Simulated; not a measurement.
**Cu3O2: shifting one sublattice**

The task, for Cu3O2: relax the cell and map the energy as every O atom is pushed off its site.

Program: an electronic-structure code. Level of theory: DFT PBEsol, scalar-relativistic, plane waves, PAW. These are calculated values, not measurements.

1 further run of the same task is left out (it didn't finish).

### Step 1. The system as given

Symmetry: I4/mmm, No. 139, tetragonal system. The conventional cell has a = 4.046 Å, b = 4.046 Å, c = 7.347 Å, α = 90.00°, β = 90.00°, γ = 90.00°. Cu (site symmetry -4m2) is surrounded by 2 O at 1.84 Å. Around Cu (site symmetry 4/mmm) lie 4 O at 2.02 Å. O (site symmetry mmm) is surrounded by 4 Cu at 1.84 to 2.02 Å.

As a file:

```
CELL_PARAMETERS angstrom
-2.02298 2.02298 3.67362
2.02298 -2.02298 3.67362
2.02298 2.02298 -3.67362
ATOMIC_POSITIONS crystal
Cu 0.25000 0.75000 0.50000
Cu 0.75000 0.25000 0.50000
Cu 0.00000 0.00000 0.00000
O 0.00000 0.50000 0.50000
O 0.50000 0.00000 0.50000
```

Source of the structure: the Materials Project (structure only).

### Step 2. Quick check of gap, pressure and forces

input.yaml reads:

```yaml
crystal:
  lattice:
    - [-2.022982, 2.022982, 3.673617]
    - [2.022982, -2.022982, 3.673617]
    - [2.022982, 2.022982, -3.673617]
  atoms:
    - { symbol: Cu, position: [0.25, 0.75, 0.5], spin: 1.0 }
    - { symbol: Cu, position: [0.75, 0.25, 0.5], spin: 1.0 }
    - { symbol: Cu, position: [0.0, 0.0, 0.0], spin: 1.0 }
    - { symbol: O, position: [0.0, 0.5, 0.5] }
    - { symbol: O, position: [0.5, 0.0, 0.5] }
basis:
  ecutwfc: 420
kpoints:
  mp_grid: { grid: [6, 6, 6] }
hamiltonian:
  xc: pbesol
scf:
  occupations: { method: gaussian, width: 0.1 }
  lower_state_search: "off"
output:
  forces: true
  stress: true
  eigenvalues: true
  populations: true
magnetization:
  spin_polarized: true
```

Started as:

```sh
$ dft run input.yaml --threads 1 --pin off --max-ram 2560MiB --backend cpu --events-out ev --progress --plain --runs-dir out
```

Standard output (excerpt; [...] marks lines left out):

```text
Warning: RAYON_NUM_THREADS=1 ignored (pool sized by the plan → 1); use --threads N
[...]
Pseudopotentials: kind: paw
Pseudopotential: Cu, paw, valence charge 19, recommended cutoff 420 eV (normal), Cu.paw
Pseudopotential: O, paw, valence charge 6, recommended cutoff 420 eV (normal), O.paw
Functional definition: PBEsol
[...]
Crystal: 5 atoms, lattice volume = 60.136 Å³
Basis set: ecut = 420 eV, 1209 PW (Γ), exchange–correlation on 64×64×64 points (8 copies of the dense FFT grid, shifted against one another)
Bands: 44, of which v1, the nominal top of the filled ones, is band 35 counted from 1 (34 counted from 0)
Symmetry: 16 space group operations
Space group: I4/mmm (ITA 139), of the structure as read, at distance tolerance 3.9e-5 Å
Magnetic group: BNS 139.531 (UNI 1191), of the structure as read, at distance tolerance 3.9e-5 Å
k-points: 30 of 216
[...]
WARN: the starting moments were not kept: the SCF closed with an absolute magnetisation of 1.1e-5 μB, where they sum to 3 μB in size (3 sites). That is at most 0.1 of that sum. Measured as dr2_m measures the in/out step, that magnetisation stands 8.9e-11 eV from none, at or under the [...]
E sigma→0 (E₀):  -20884.453332 eV
Entropy (-TS):   -0.012555 eV (-2.511 meV/atom)
Fermi energy:    10.435389 eV
[...]
--- Forces (eV/Å), atoms counted from 1 ---
  atom   1  Cu     0.00000000    -0.00000000     0.00000000
  atom   2  Cu     0.00000000     0.00000000     0.00000000
  atom   3  Cu    -0.00000000     0.00000000     0.00000000
  atom   4  O      0.00000000     0.00000000     0.00000000
  atom   5  O      0.00000000     0.00000000    -0.00000000
[...]
--- Stress (GPa, compression-positive) ---
       -4.602585       0.000000       0.000000
        0.000000      -4.602585      -0.000000
       -0.000000      -0.000000      -9.269167
  P = ⅓ Tr σ = -6.1581 GPa (-61.581 kbar)
--- Band table (eV; the first three rows and the last of 60) ---
[...]
--- Löwdin populations: 5 sites ---
  site symbol       q [e]    m [muB]
     0     Cu     18.3483    -0.0000
     1     Cu     18.3483    -0.0000
     2     Cu     18.1340    -0.0000
     3      O      6.8965    -0.0000
     4      O      6.8965    -0.0000
  spilling = 0.005456 (of n_electrons = 69.000000)
```

Run time: 31 s. Hardware: 1 thread of Intel Xeon at 2.50GHz (Skylake/Cascade Lake), shared host; peak memory 0.45 GiB.

By site:

| atom | Löwdin electrons |
| --- | --- |
| Cu1 | 18.35 |
| Cu2 | 18.35 |
| Cu3 | 18.13 |
| O4 | 6.90 |
| O5 | 6.90 |

The Löwdin counts miss 0.38 of the 69 electrons, which the atomic orbitals do not span, so they are no charges.

From the probe: pressure -6.2 GPa, largest force 0.00 eV/Å, gap on this mesh none (metal). The gap decides the next run's mesh: 12×12×12 points.

### Step 3. Relaxing cell and atoms

input.yaml reads:

```yaml
crystal:
  lattice:
    - [-2.022982, 2.022982, 3.673617]
    - [2.022982, -2.022982, 3.673617]
    - [2.022982, 2.022982, -3.673617]
  atoms:
    - { symbol: Cu, position: [0.25, 0.75, 0.5] }
    - { symbol: Cu, position: [0.75, 0.25, 0.5] }
    - { symbol: Cu, position: [0.0, 0.0, 0.0] }
    - { symbol: O, position: [0.0, 0.5, 0.5] }
    - { symbol: O, position: [0.5, 0.0, 0.5] }
basis:
  ecutwfc: 420
kpoints:
  mp_grid: { grid: [12, 12, 12] }
hamiltonian:
  xc: pbesol
scf:
  occupations: { method: gaussian, width: 0.1 }
output:
  forces: true
  stress: true
  eigenvalues: true
relax:
  adjacent_minimum: "off"
  f_tol: 0.005
  max_steps: 80
  cell: { stress_tol: 0.05 }
```

Started as:

```sh
$ dft run input.yaml --threads 1 --pin off --max-ram 2560MiB --backend cpu --events-out ev --progress --plain --runs-dir out
```

Standard output:

```text
Warning: RAYON_NUM_THREADS=1 ignored (pool sized by the plan → 1); use --threads N
Engine: dft, x86_64-unknown-linux-gnu
[... 4 set-up lines as earlier in the session ...]
  exchange = pbesol_x
  correlation = pbesol_c
Crystal: 5 atoms, lattice volume = 60.136 Å³
Basis set: ecut = 420 eV, 1209 PW (Γ), exchange–correlation on 64×64×64 points (8 copies of the dense FFT grid, shifted against one another)
Bands: 42, of which v1, the nominal top of the filled ones, is band 35 counted from 1 (34 counted from 0)
[... 2 set-up lines as earlier in the session ...]
k-points: 163 of 1728
Non-local potential: Cu, projectors of the file, l = 0: 3, l = 1: 2, l = 2: 3, l = 3: 1
Non-local potential: O, projectors of the file, l = 0: 2, l = 1: 2, l = 2: 1
PAW form: soft (Blöchl's): semilocal exchange-correlation on the pseudo side does not see the compensation charge
PAW frozen core: Cu, regenerated for the run's functional, and the local potential with it (the file was generated under x = pbe(κ = 0.804, μ = 0.2195149727645171), c = pbe(β = 0.06672455060314922))
PAW frozen core: O, regenerated for the run's functional, and the local potential with it (the file was generated under x = pbe(κ = 0.804, μ = 0.2195149727645171), c = pbe(β = 0.06672455060314922))
PAW one-centre angular grid: Cu, 590 points (default); XC on 64 Gauss nodes
PAW one-centre angular grid: O, 110 points (default); XC on 64 Gauss nodes
Initial density: superposition of atomic densities (neutral atoms: chi_scale 0, normalization atom), corrected by the library's trained network
Initial wavefunctions: pseudopotential atomic-orbital guess
Functional: x = pbesol(κ = 0.804, μ = 0.12345679012345678), c = pbesol(β = 0.046)
SCF iter   1: F=—  HF=-20884.506307 eV  |F-HF|=—  |Δ(HF+E_count)|=         —  Δρ=1.99e-2  dr2=1.46e-1  ethr=1.77e-3  ⟨swp⟩=5.6  Hψ=25741  notcnv=0  defer=81
preconditioner: auto → LDOS  [metal: Δε(μ)=0.008 eV  Ē_g=10.740 eV  σ=0.100 eV  W_gap=0.05  n_scr=22 (ndim 8)  ℏωp=32.1 eV  f_vac=0.087  D(μ)=2.03/eV (n_scr^D=14)  β→1.0]
SCF iter   2: F=—  HF=-20884.671106 eV  |F-HF|=—  |Δ(HF+E_count)|=   1.65e-1  Δρ=4.47e-2  dr2=6.89e-1  ethr=2.12e-4  ⟨swp⟩=2.0  Hψ=14614  notcnv=0  defer=385  recentre
SCF iter   3: F=—  HF=-20884.471001 eV  |F-HF|=—  |Δ(HF+E_count)|=   2.00e-1  Δρ=4.85e-3  dr2=8.53e-3  ethr=2.12e-4  ⟨swp⟩=2.0  Hψ=12909  notcnv=0  defer=385
SCF iter   4: F=—  HF=-20884.469054 eV  |F-HF|=—  |Δ(HF+E_count)|=   1.95e-3  Δρ=4.75e-4  dr2=4.94e-5  ethr=1.24e-5  ⟨swp⟩=2.0  Hψ=10552  notcnv=0  defer=376
SCF iter   5: F=—  HF=-20884.469059 eV  |F-HF|=—  |Δ(HF+E_count)|=   4.97e-6  Δρ=3.80e-4  dr2=6.01e-5  ethr=7.15e-8  ⟨swp⟩=2.0  Hψ=12087  notcnv=0  defer=376
SCF iter   6: F=—  HF=-20884.469055 eV  |F-HF|=—  |Δ(HF+E_count)|=   3.48e-6  Δρ=1.35e-4  dr2=8.05e-6  ethr=7.15e-8  ⟨swp⟩=1.0  Hψ=6466  notcnv=0  defer=376
SCF iter   7: F=—  HF=-20884.469055 eV  |F-HF|=—  |Δ(HF+E_count)|=   6.06e-7  Δρ=4.57e-5  dr2=9.75e-7  ethr=1.17e-8  ⟨swp⟩=1.1  Hψ=6477  notcnv=0  defer=376
SCF iter   8: F=-20884.469055 eV  HF=-20884.469055 eV  |F-HF|=3.75e-10  |Δ(HF+E_count)|=   9.70e-8  Δρ=2.19e-6  dr2=1.04e-9  ethr=1.45e-10  ⟨swp⟩=7.4  Hψ=29050  notcnv=0
SCF 1 converged in 8 iterations: F = -20884.469055 eV  dr2 = 1.04e-9
relax step   1: F+E_penalty+E_count = -20884.46905473 eV  Δ(F+E_penalty+E_count) = +0.000e0 eV  max|allowed force component| = 9.714e-18 eV/Å  Δτ_max = 0.0000 Å  P = -6.235 GPa  Ω = 60.136 Å³  (8 SCF iters, dr2 threshold 1.00e-7 eV, accepted)
Crystal: 5 atoms, lattice volume = 58.764 Å³
Basis set: ecut = 420 eV, 1161 PW (Γ), exchange–correlation on 64×64×64 points (8 copies of the dense FFT grid, shifted against one another)
Initial density: handed on by an earlier stage of this run
Initial wavefunctions: those handed on with the density
iter 1 solved again at ethr=2.09e-5 eV; its pass at ethr=3.10e-3 eV (dr2=1.44e-2 eV) is discarded
SCF iter   1: F=—  HF=-20884.515339 eV  |F-HF|=—  |Δ(HF+E_count)|=         —  Δρ=6.11e-3  dr2=1.45e-2  ethr=2.09e-5  ⟨swp⟩=1.0  Hψ=28562  notcnv=0
preconditioner: auto → LDOS  [metal: Δε(μ)=0.040 eV  Ē_g=10.957 eV  σ=0.100 eV  W_gap=0.22  n_scr=14 (ndim 8)  ℏωp=32.5 eV  f_vac=0.082  D(μ)=1.84/eV (n_scr^D=14)  β→1.0]
SCF iter   2: F=—  HF=-20884.518433 eV  |F-HF|=—  |Δ(HF+E_count)|=   3.09e-3  Δρ=7.64e-3  dr2=2.05e-2  ethr=2.09e-5  ⟨swp⟩=2.0  Hψ=12257  notcnv=0
SCF iter   3: F=—  HF=-20884.513422 eV  |F-HF|=—  |Δ(HF+E_count)|=   5.01e-3  Δρ=2.52e-3  dr2=2.55e-3  ethr=2.09e-5  ⟨swp⟩=2.0  Hψ=9040  notcnv=0
SCF iter   4: F=—  HF=-20884.512768 eV  |F-HF|=—  |Δ(HF+E_count)|=   6.54e-4  Δρ=3.90e-4  dr2=5.64e-5  ethr=3.69e-6  ⟨swp⟩=2.0  Hψ=9776  notcnv=0
SCF iter   5: F=—  HF=-20884.512751 eV  |F-HF|=—  |Δ(HF+E_count)|=   1.67e-5  Δρ=8.85e-5  dr2=2.40e-6  ethr=8.17e-8  ⟨swp⟩=1.7  Hψ=7198  notcnv=0
SCF iter   6: F=—  HF=-20884.512751 eV  |F-HF|=—  |Δ(HF+E_count)|=   1.22e-7  Δρ=7.65e-5  dr2=2.47e-6  ethr=7.25e-10  ⟨swp⟩=5.8  Hψ=28953  notcnv=0
SCF iter   7: F=-20884.512751 eV  HF=-20884.512751 eV  |F-HF|=2.50e-8  |Δ(HF+E_count)|=   2.67e-7  Δρ=1.05e-5  dr2=3.80e-8  ethr=7.25e-10  ⟨swp⟩=3.0  Hψ=23446  notcnv=0
SCF 2 converged in 7 iterations: F = -20884.512751 eV  dr2 = 3.80e-8
relax step   2: F+E_penalty+E_count = -20884.51275103 eV  Δ(F+E_penalty+E_count) = -4.370e-2 eV  max|allowed force component| = 4.163e-18 eV/Å  Δτ_max = 0.0000 Å  P = -3.414 GPa  Ω = 58.764 Å³  energy of the carried Pulay correction = +4.445e-3 eV  (7 SCF iters, dr2 threshold 5.00e-7 eV, accepted)
Crystal: 5 atoms, lattice volume = 57.164 Å³
Basis set: ecut = 420 eV, 1113 PW (Γ), exchange–correlation on 64×64×64 points (8 copies of the dense FFT grid, shifted against one another)
iter 1 solved again at ethr=3.05e-5 eV; its pass at ethr=3.10e-3 eV (dr2=2.10e-2 eV) is discarded
SCF iter   1: F=—  HF=-20884.536751 eV  |F-HF|=—  |Δ(HF+E_count)|=         —  Δρ=7.44e-3  dr2=2.12e-2  ethr=3.05e-5  ⟨swp⟩=1.1  Hψ=28572  notcnv=0
preconditioner: auto → LDOS  [metal: Δε(μ)=0.036 eV  Ē_g=11.157 eV  σ=0.100 eV  W_gap=0.20  n_scr=14 (ndim 8)  ℏωp=32.9 eV  f_vac=0.078  D(μ)=1.72/eV (n_scr^D=14)  β→1.0]
SCF iter   2: F=—  HF=-20884.541124 eV  |F-HF|=—  |Δ(HF+E_count)|=   4.37e-3  Δρ=9.37e-3  dr2=2.96e-2  ethr=3.05e-5  ⟨swp⟩=2.0  Hψ=12506  notcnv=0
SCF iter   3: F=—  HF=-20884.533894 eV  |F-HF|=—  |Δ(HF+E_count)|=   7.23e-3  Δρ=3.11e-3  dr2=3.64e-3  ethr=3.05e-5  ⟨swp⟩=2.0  Hψ=9040  notcnv=0
SCF iter   4: F=—  HF=-20884.532981 eV  |F-HF|=—  |Δ(HF+E_count)|=   9.12e-4  Δρ=5.23e-4  dr2=1.00e-4  ethr=5.27e-6  ⟨swp⟩=2.0  Hψ=9655  notcnv=0
SCF iter   5: F=—  HF=-20884.532973 eV  |F-HF|=—  |Δ(HF+E_count)|=   7.88e-6  Δρ=1.36e-4  dr2=5.03e-6  ethr=1.45e-7  ⟨swp⟩=1.8  Hψ=7608  notcnv=0
SCF iter   6: F=—  HF=-20884.532973 eV  |F-HF|=—  |Δ(HF+E_count)|=   8.04e-7  Δρ=1.02e-4  dr2=4.27e-6  ethr=7.30e-9  ⟨swp⟩=2.0  Hψ=12479  notcnv=0
SCF iter   7: F=-20884.532972 eV  HF=-20884.532972 eV  |F-HF|=3.56e-8  |Δ(HF+E_count)|=   4.63e-7  Δρ=1.16e-5  dr2=4.69e-8  ethr=7.25e-10  ⟨swp⟩=3.0  Hψ=23610  notcnv=0
SCF 3 converged in 7 iterations: F = -20884.532972 eV  dr2 = 4.69e-8
relax step   3: F+E_penalty+E_count = -20884.53297211 eV  Δ(F+E_penalty+E_count) = -2.022e-2 eV  max|allowed force component| = 2.776e-18 eV/Å  Δτ_max = 0.0000 Å  P = +0.319 GPa  Ω = 57.164 Å³  energy of the carried Pulay correction = +9.765e-3 eV  (7 SCF iters, dr2 threshold 5.00e-7 eV, accepted)
[... 9 lines left out ...]
relax step   4: F+E_penalty+E_count = -20884.53264540 eV  Δ(F+E_penalty+E_count) = +3.267e-4 eV  max|allowed force component| = 2.082e-18 eV/Å  Δτ_max = 0.0000 Å  P = +0.002 GPa  Ω = 57.297 Å³  energy of the carried Pulay correction = +9.315e-3 eV  (5 SCF iters, dr2 threshold 4.41e-7 eV, accepted)
[... 13 lines left out ...]
relax step   5: F+E_penalty+E_count = -20884.52507797 eV  Δ(F+E_penalty+E_count) = +7.567e-3 eV  max|allowed force component| = 1.735e-18 eV/Å  Δτ_max = 0.0000 Å  P = -0.187 GPa  Ω = 57.297 Å³  stress off target by 2.00e-1 GPa  SCF on the basis re-selected at this cell (its energy is not comparable with the rows above)  (9 SCF iters)
[... 11 lines left out ...]
relax step   6: F+E_penalty+E_count = -20884.52547438 eV  Δ(F+E_penalty+E_count) = -3.964e-4 eV  max|allowed force component| = 6.592e-18 eV/Å  Δτ_max = 0.0000 Å  P = -0.005 GPa  Ω = 57.201 Å³  energy of the carried Pulay correction = +3.369e-4 eV  (6 SCF iters, dr2 threshold 1.00e-7 eV, accepted)
iter 1 solved again at ethr=6.23e-8 eV; its pass at ethr=3.10e-3 eV (dr2=4.30e-5 eV) is discarded
SCF iter   1: F=—  HF=-20884.525147 eV  |F-HF|=—  |Δ(HF+E_count)|=         —  Δρ=1.47e-5  dr2=2.06e-8  ethr=6.23e-8  ⟨swp⟩=3.1  Hψ=41488  notcnv=0
preconditioner: auto → LDOS  [metal: Δε(μ)=0.038 eV  Ē_g=11.181 eV  σ=0.100 eV  W_gap=0.21  n_scr=14 (ndim 8)  ℏωp=32.9 eV  f_vac=0.079  D(μ)=1.73/eV (n_scr^D=14)  β→1.0]
SCF iter   2: F=—  HF=-20884.525146 eV  |F-HF|=—  |Δ(HF+E_count)|=   6.51e-7  Δρ=1.28e-5  dr2=5.46e-8  ethr=2.98e-11  ⟨swp⟩=3.1  Hψ=15593  notcnv=0
SCF iter   3: F=—  HF=-20884.525146 eV  |F-HF|=—  |Δ(HF+E_count)|=   7.55e-9  Δρ=5.98e-6  dr2=1.29e-8  ethr=2.98e-11  ⟨swp⟩=2.0  Hψ=12483  notcnv=0
SCF iter   4: F=—  HF=-20884.525146 eV  |F-HF|=—  |Δ(HF+E_count)|=   3.43e-9  Δρ=3.40e-6  dr2=3.87e-9  ethr=1.87e-11  ⟨swp⟩=2.1  Hψ=10405  notcnv=0
SCF iter   5: F=—  HF=-20884.525146 eV  |F-HF|=—  |Δ(HF+E_count)|=  4.73e-10  Δρ=2.06e-6  dr2=1.48e-9  ethr=5.60e-12  ⟨swp⟩=1.1  Hψ=6863  notcnv=0
SCF iter   6: F=—  HF=-20884.525146 eV  |F-HF|=—  |Δ(HF+E_count)|=  2.76e-10  Δρ=5.61e-7  dr2=1.14e-10  ethr=2.14e-12  ⟨swp⟩=2.1  Hψ=8652  notcnv=0
SCF iter   7: F=-20884.525146 eV  HF=-20884.525146 eV  |F-HF|=0.00e0  |Δ(HF+E_count)|=  2.18e-11  Δρ=1.02e-7  dr2=4.47e-12  ethr=1.00e-12  ⟨swp⟩=4.0  Hψ=21826  notcnv=0
SCF 7 converged in 7 iterations: F = -20884.525146 eV  dr2 = 4.47e-12
relax step   7: F+E_penalty+E_count = -20884.52514586 eV  Δ(F+E_penalty+E_count) = +3.285e-4 eV  max|allowed force component| = 8.674e-18 eV/Å  Δτ_max = 0.0000 Å  P = -0.010 GPa  Ω = 57.201 Å³  stress off target by 2.09e-2 GPa  SCF on the basis re-selected at this cell (its energy is not comparable with the rows above)  (7 SCF iters)
basis re-selected at this cell: Δ(F+E_penalty+E_count) = +3.285e-4 eV, ΔP = -0.005 GPa vs the last step (what re-selecting the basis moved, of the pressure what is left beyond the Pulay correction that the steps carried, after the strain that the cell walked since its last selection, with what the two solves' SCF thresholds leave and, on support functions, any second-order correction that the steps lacked; it is no measure of the basis error at this ecutwfc). This SCF's stress stands 2.09e-2 GPa from its target on what of the cell is left free (relax.cell.stress_tol is 5.00e-2 GPa) and its largest allowed force component is 8.67e-18 eV/Å (relax.f_tol is 5.00e-3 eV/Å): within both
SCF converged after 7 iterations
Free energy (F): -20884.525146 eV
Harris-Foulkes:  -20884.525146 eV  (|F-HF|=0.00e0)
Internal energy: -20884.516498 eV  (E = F + TS)
E sigma→0 (E₀):  -20884.520822 eV
Entropy (-TS):   -0.008647 eV (-1.729 meV/atom)
Fermi energy:    11.317437 eV
--- Per-component energies (eV) ---
  E_band       = -1349.538042
  E_kinetic    = 1243.051491
  E_local      = -14986.800081  (includes V_loc(G=0)·N_el)
  E_nonlocal   = 1279.345821
  E_hartree    = 6532.152746
  E_xc         = -408.436556
  E_vxc        = -527.482711  (∫ρ·V_xc dr)
  E_paw        = -5185.473806  (= ΣΔE_a)
  E_vpaw       = -1421.963753  (= ΣTr[D̂ρ^β])
  E_aug_tail   = 0.005604  (compensation charges beyond the density's cutoff)
  E_ewald      = -9359.050899
  E_core_change = 0.689182  (= ΣΔE_core)
  E_smearing   = -0.008647  (= −TS)
  E_closure    = 0.000000  (closes the sum)
  Σ components = -20884.525146   (vs F -20884.525146, Δ=0.00e0)
--- Forces (eV/Å), atoms counted from 1 ---
  atom   1  Cu    -0.00000000     0.00000000     0.00000000
  atom   2  Cu    -0.00000000    -0.00000000     0.00000000
  atom   3  Cu     0.00000000     0.00000000     0.00000000
  atom   4  O      0.00000000     0.00000000     0.00000000
  atom   5  O      0.00000000     0.00000000     0.00000000
  max |Σ_I F_I| component: 3.47e-18 eV/Å
--- Stress (GPa, compression-positive) ---
       -0.004527       0.000000       0.000000
        0.000000      -0.004527       0.000000
        0.000000      -0.000000      -0.020948
  P = ⅓ Tr σ = -0.0100 GPa (-0.100 kbar)
--- Band table (eV; the first three rows and the last of 163) ---
  k-point 0: bands = ["-101.0355", "-100.6981", "-100.6960", "-58.5832", "-58.5832", "-58.5379", "-58.4409", "-58.4397", "-58.1386", "-58.1386", "-58.1220", "-58.1220", "-8.1939", "-6.7931", "4.3562", "5.3373", "5.3373", "5.9510", "6.2767", "7.9854", "8.1106", "8.1106", "8.2203", "8.8030", "8.8030", "8.9144", "8.9669", "9.0652", "9.3185", "9.3185", "9.6092", "9.7957", "10.4368", "10.4368", "11.7352", "11.8268", "16.4254", "16.4254", "18.3691", "18.6273", "22.2202", "22.4445"]
  k-point 1: bands = ["-101.0355", "-100.6981", "-100.6961", "-58.5834", "-58.5832", "-58.5377", "-58.4408", "-58.4399", "-58.1386", "-58.1374", "-58.1232", "-58.1219", "-8.1522", "-6.8140", "4.3121", "5.2112", "5.3594", "5.9544", "6.3372", "7.8297", "8.1193", "8.1393", "8.2611", "8.4861", "8.5190", "8.9680", "9.2244", "9.2908", "9.3050", "9.3308", "9.7469", "9.7616", "10.4626", "10.4873", "11.6234", "11.9377", "15.7263", "16.7045", "18.5646", "19.3595", "22.4248", "22.5656"]
  k-point 2: bands = ["-101.0355", "-100.6979", "-100.6963", "-58.5838", "-58.5832", "-58.5372", "-58.4406", "-58.4403", "-58.1387", "-58.1341", "-58.1266", "-58.1217", "-8.0353", "-6.8703", "4.1927", "4.8839", "5.3953", "5.9653", "6.4086", "7.4347", "8.1273", "8.2132", "8.2396", "8.3778", "8.4315", "9.0239", "9.2058", "9.2779", "9.3525", "9.4398", "9.6306", "10.2179", "10.5320", "10.7132", "11.4092", "12.2216", "14.5811", "17.3644", "19.0886", "20.4534", "21.8144", "23.0765"]
  k-point 162: bands = ["-101.0355", "-100.6982", "-100.6959", "-58.5834", "-58.5834", "-58.5343", "-58.4437", "-58.4405", "-58.1382", "-58.1382", "-58.1222", "-58.1222", "-7.7619", "-7.1914", "3.1357", "5.8668", "5.8668", "7.0602", "7.1232", "7.5801", "7.6764", "7.6764", "7.7640", "7.7640", "8.3469", "8.6117", "8.9350", "9.2078", "9.4514", "9.4514", "9.5018", "9.7936", "10.0038", "10.9517", "10.9517", "14.7270", "16.0597", "17.6193", "17.6193", "18.5825", "21.2002", "25.2321"]
--- Relaxed structure (5 steps of the walk, 5 accepted, 2 SCFs on fresh bases) ---
  F+E_penalty+E_count = -20884.52514586 eV   max|allowed force component| = 8.674e-18 eV/Å   (the final SCF, on the basis selected at the relaxed cell)
  cell:  # Å, volume = 57.2011 Å³
    - [-1.9846860490591354, 1.9846860490591354, 3.6304514899968723]
    - [1.9846860490591354, -1.9846860490591354, 3.6304514899968723]
    - [1.9846860490591354, 1.9846860490591354, -3.6304514899968723]
  atoms:
    - { symbol: Cu, position: [0.24999999999999997, 0.75, 0.5] }
    - { symbol: Cu, position: [0.75, 0.24999999999999997, 0.5] }
    - { symbol: Cu, position: [-3.3469637696906724e-37, 9.313391545243423e-36, 8.978695168274355e-36] }
    - { symbol: O, position: [-1.1855270062728065e-35, 0.5, 0.5] }
    - { symbol: O, position: [0.5, -2.0172507094530148e-35, 0.5] }
```

Wall time 4.6 min (1 thread of Intel Xeon at 2.50GHz (Skylake/Cascade Lake), shared host); peak memory 0.59 GiB.

Step by step:

| step | E - E(step 1) (eV/cell) | largest force component (eV/Å) | pressure (GPa) | volume (Å³) |
| --- | --- | --- | --- | --- |
| 1 | 0.0000 | 0.0000 | -6.24 | 60.14 |
| 2 | -0.0437 | 0.0000 | -3.41 | 58.76 |
| 3 | -0.0639 | 0.0000 | 0.32 | 57.16 |
| 4 | -0.0636 | 0.0000 | 0.00 | 57.30 |
| 5 | -0.0560 | 0.0000 | -0.19 | 57.30 |
| 6 | -0.0564 | 0.0000 | -0.01 | 57.20 |
| 7 | -0.0561 | 0.0000 | -0.01 | 57.20 |

Step 1 is the start. Steps 5, 7 each repeat the geometry before them on a plane-wave basis chosen anew, so the energy can jump there without any move.

Lengths and angles in the start's conventional setting:

|  | before | after | change |
| --- | --- | --- | --- |
| a (Å) | 4.046 | 3.969 | -1.9 % |
| b (Å) | 4.046 | 3.969 | -1.9 % |
| c (Å) | 7.347 | 7.261 | -1.2 % |
| volume (Å³/atom) | 12.03 | 11.44 | -4.9 % |
| shortest distance (Å) | 1.837 | 1.815 | -1.2 % |
| space group (0.01 Å) | I4/mmm | I4/mmm | same |

The run keeps the 16 symmetry operations of the start, so it could not have lowered the symmetry.

(Continued in part 2 of 2.)
